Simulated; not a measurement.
# C6H4F6O2Sn: one molecule under many settings, part 2 of 2

Gaussian basis; the settings change from run to run. Earlier steps stand in the parts before.

## (8) CAM-B3LYP/def2-mTZVP

Options: charge +1, multiplicity 2, restricted open-shell orbitals, coordinates scaled by 1.25.

in.yaml

```yaml
crystal:
  periodic: [false, false, false]
  atoms:
    - {symbol: C, position_ang: [-1.616609, -0.842363, 3.123497]}
    - {symbol: Sn, position_ang: [0.980279, -0.013242, 3.185756]}
    - {symbol: O, position_ang: [0.388276, 1.901009, 1.281338]}
    - {symbol: C, position_ang: [0.138311, 1.684136, -0.247428]}
    - {symbol: C, position_ang: [-0.516732, 3.265039, -1.128343]}
    - {symbol: F, position_ang: [-1.956183, 3.736383, -0.438395]}
    - {symbol: F, position_ang: [0.577985, 4.505052, -0.953781]}
    - {symbol: F, position_ang: [-0.778696, 3.033141, -2.756625]}
    - {symbol: C, position_ang: [0.389221, 0.250489, -1.200939]}
    - {symbol: C, position_ang: [1.068789, -1.211536, -0.546758]}
    - {symbol: C, position_ang: [1.394624, -2.683540, -1.743129]}
    - {symbol: F, position_ang: [3.013642, -3.065107, -1.743061]}
    - {symbol: F, position_ang: [0.942833, -2.350987, -3.311238]}
    - {symbol: F, position_ang: [0.541869, -4.019384, -1.235037]}
    - {symbol: O, position_ang: [1.489782, -1.523177, 0.927162]}
    - {symbol: H, position_ang: [-2.102868, -0.867329, 1.848278]}
    - {symbol: H, position_ang: [-2.392572, -0.001269, 3.870780]}
    - {symbol: H, position_ang: [-1.718092, -2.097573, 3.654673]}
    - {symbol: H, position_ang: [0.103891, 0.294758, -2.516252]}
basis:
  gaussian: {orbitals: def2-mTZVP}
total_charge: 1
magnetization: {spin_polarized: false, initial_magnetization: 1}
hamiltonian: {xc: {name: CAM-B3LYP}}
```

Run with:

```sh
dft run in.yaml --threads 11 --pin off --events-out ev --progress --plain --max-ram 110592MiB --backend cuda --devices 0, --max-vram 75GiB
```

The program printed (excerpt; [...] marks lines left out):

```text
Functional definition: CAM-B3LYP
  name "CAM-B3LYP"
  cite "Yanai, Tew & Handy, Chem. Phys. Lett. 393, 51 (2004) doi:10.1016/j.cplett.2004.06.011"
  cite "Iikura, Tsuneda, Yanai & Hirao, J. Chem. Phys. 115, 3540 (2001) doi:10.1063/1.1383587"
  cite "Becke, Phys. Rev. A 38, 3098 (1988) doi:10.1103/PhysRevA.38.3098"
  cite "Lee, Yang & Parr, Phys. Rev. B 37, 785 (1988) doi:10.1103/PhysRevB.37.785"
  cite "Vosko, Wilk & Nusair, Can. J. Phys. 58, 1200 (1980) doi:10.1139/p80-159"
[...]
  # Exact exchange under (alpha + beta erf(omega r))/r, Becke's under what is left of 1/r.
[...]
2833 factors; their error is unknown
700 factors; integrals over basis functions are off by at most 1.5e-5 eV
[...]
mean field -32483.02895914 eV, -1193.7292964606 hartree, gradient 1.4e-5 eV, S^2 0.750000; 2 other end points of the search recorded, 0 dependent functions left out
reference -32483.02914637 eV, -1193.7293033413 hartree; 66, 65 occupied and 258, 259 virtual orbitals, 2833 factors
Total energy: -32483.02914637 eV, -1193.7293033413 hartree
```

It took 3.6 s on 1 × H100 with 11 threads of AMD EPYC 7R13, shared host; peak host memory 1.3 GiB.

## (9) CAM-B3LYP/def2-mTZVP

This run has atoms shaken by 0.08 Å, relativity set to none.

in.yaml

```yaml
crystal:
  periodic: [false, false, false]
  atoms:
    - {symbol: C, position_ang: [-1.331264, -0.475953, 2.328173]}
    - {symbol: Sn, position_ang: [0.974252, 0.023748, 2.507898]}
    - {symbol: O, position_ang: [0.342991, 1.415364, 1.027051]}
    - {symbol: C, position_ang: [-0.007603, 1.430043, -0.155785]}
    - {symbol: C, position_ang: [-0.442256, 2.539698, -0.851546]}
    - {symbol: F, position_ang: [-1.521960, 2.777834, -0.283021]}
    - {symbol: F, position_ang: [0.462029, 3.652231, -0.638685]}
    - {symbol: F, position_ang: [-0.568968, 2.486752, -2.315488]}
    - {symbol: C, position_ang: [0.218336, 0.287447, -0.860928]}
    - {symbol: C, position_ang: [0.835658, -1.007646, -0.382044]}
    - {symbol: C, position_ang: [1.261224, -2.156374, -1.387490]}
    - {symbol: F, position_ang: [2.385828, -2.449797, -1.337852]}
    - {symbol: F, position_ang: [0.753955, -1.961990, -2.645684]}
    - {symbol: F, position_ang: [0.367396, -3.190106, -0.970204]}
    - {symbol: O, position_ang: [1.218012, -1.314345, 0.853577]}
    - {symbol: H, position_ang: [-1.656740, -0.607782, 1.459786]}
    - {symbol: H, position_ang: [-1.950321, 0.098902, 3.126688]}
    - {symbol: H, position_ang: [-1.496104, -1.648202, 2.877732]}
    - {symbol: H, position_ang: [0.016030, 0.269201, -2.013429]}
basis:
  gaussian: {orbitals: def2-mTZVP}
hamiltonian: {xc: {name: CAM-B3LYP}, pseudopotentials: {relativity: none}}
output: {forces: true}
```

The command is unchanged.

The program printed (excerpt; [...] marks lines left out):

```text
Functional definition: CAM-B3LYP
  name "CAM-B3LYP"
  cite "Yanai, Tew & Handy, Chem. Phys. Lett. 393, 51 (2004) doi:10.1016/j.cplett.2004.06.011"
  cite "Iikura, Tsuneda, Yanai & Hirao, J. Chem. Phys. 115, 3540 (2001) doi:10.1063/1.1383587"
  cite "Becke, Phys. Rev. A 38, 3098 (1988) doi:10.1103/PhysRevA.38.3098"
  cite "Lee, Yang & Parr, Phys. Rev. B 37, 785 (1988) doi:10.1103/PhysRevB.37.785"
  cite "Vosko, Wilk & Nusair, Can. J. Phys. 58, 1200 (1980) doi:10.1139/p80-159"
[...]
  # Exact exchange under (alpha + beta erf(omega r))/r, Becke's under what is left of 1/r.
[...]
2833 factors; their error is unknown
693 factors; integrals over basis functions are off by at most 1.0e-5 eV
[...]
mean field -32511.68068569 eV, -1194.7822279904 hartree, gradient 1.6e-5 eV, S^2 0.000000; 0 other end points of the search recorded, 0 dependent functions left out
[...]
Atom 9 at     0.835658    -1.007646    -0.382044 Å, force     0.466059     2.344341     2.155519 eV/Å
Atom 10 at     1.261224    -2.156374    -1.387490 Å, force   -13.403019     2.462275     0.562592 eV/Å
Atom 11 at     2.385828    -2.449797    -1.337852 Å, force     9.559831    -2.827112    -0.032351 eV/Å
Atom 12 at     0.753955    -1.961990    -2.645684 Å, force     1.353516     0.615455     0.181410 eV/Å
Atom 13 at     0.367396    -3.190106    -0.970204 Å, force     1.609770     0.270621     0.111349 eV/Å
Atom 14 at     1.218012    -1.314345     0.853577 Å, force    -0.943901     0.722537    -4.457773 eV/Å
Atom 15 at    -1.656740    -0.607782     1.459786 Å, force    -3.027028    -0.413685    -7.403455 eV/Å
Atom 16 at    -1.950321     0.098902     3.126688 Å, force     0.836672    -0.444450    -2.049658 eV/Å
Atom 17 at    -1.496104    -1.648202     2.877732 Å, force     0.736563     3.037657    -1.638842 eV/Å
Atom 18 at     0.016030     0.269201    -2.013429 Å, force     0.368807     0.002657     2.511970 eV/Å
Dipole moment:     0.331649    -0.034537     0.180837 e Å
```

It took 2.3 s on 1 × H100 with 11 threads of AMD EPYC 7R13, shared host; peak host memory 1.3 GiB.

Largest force 13.639 eV/Å, dipole 1.82 D.

## (10) The runs in one table

```
               level  charge  multiplicity               geometry  functions  energy (eV)   time
         PBE0/STO-3G       0             1   shaken, point charge        101  -188594.071  1.9 s
 r2SCAN50/def2-mTZVP       1             2                 scaled        324   -32469.719   21 s
 CAM-B3LYP/def2-TZVP       0             1                relaxed        508   -32518.031  3.2 s
       revPBE/STO-3G       0             1  relaxed, point charge        101  -188622.048  1.5 s
     MP2/def2-mTZVPP      -1             2                relaxed        362   -32451.980    8 s
  r2SCANh/def2-mTZVP       0             1                 shaken        324   -32508.272  2.6 s
CAM-B3LYP/def2-mTZVP       1             2                 scaled        324   -32483.029  3.6 s
CAM-B3LYP/def2-mTZVP       0             1                 shaken        324   -32511.681  2.3 s
```

## (11) What came out

This closing draws on all 2 parts.

```
quantity                      value
    runs                          8
quickest       revPBE/STO-3G, 1.5 s
 slowest  r2SCAN50/def2-mTZVP, 21 s
```

**Reading.** The runs differ in state or geometry as well as level, so their energies can't be set against each other. r2SCAN50/def2-mTZVP took 14 times as long as revPBE/STO-3G. The jobs differ in tasks and options as well as level. At the PBE0-D4/def2-TZVP geometry and in the same state, runs without warnings or point charges leave forces up to 0.14 eV/Å (CAM-B3LYP/def2-TZVP), against 13.6 eV/Å where the atoms were moved.
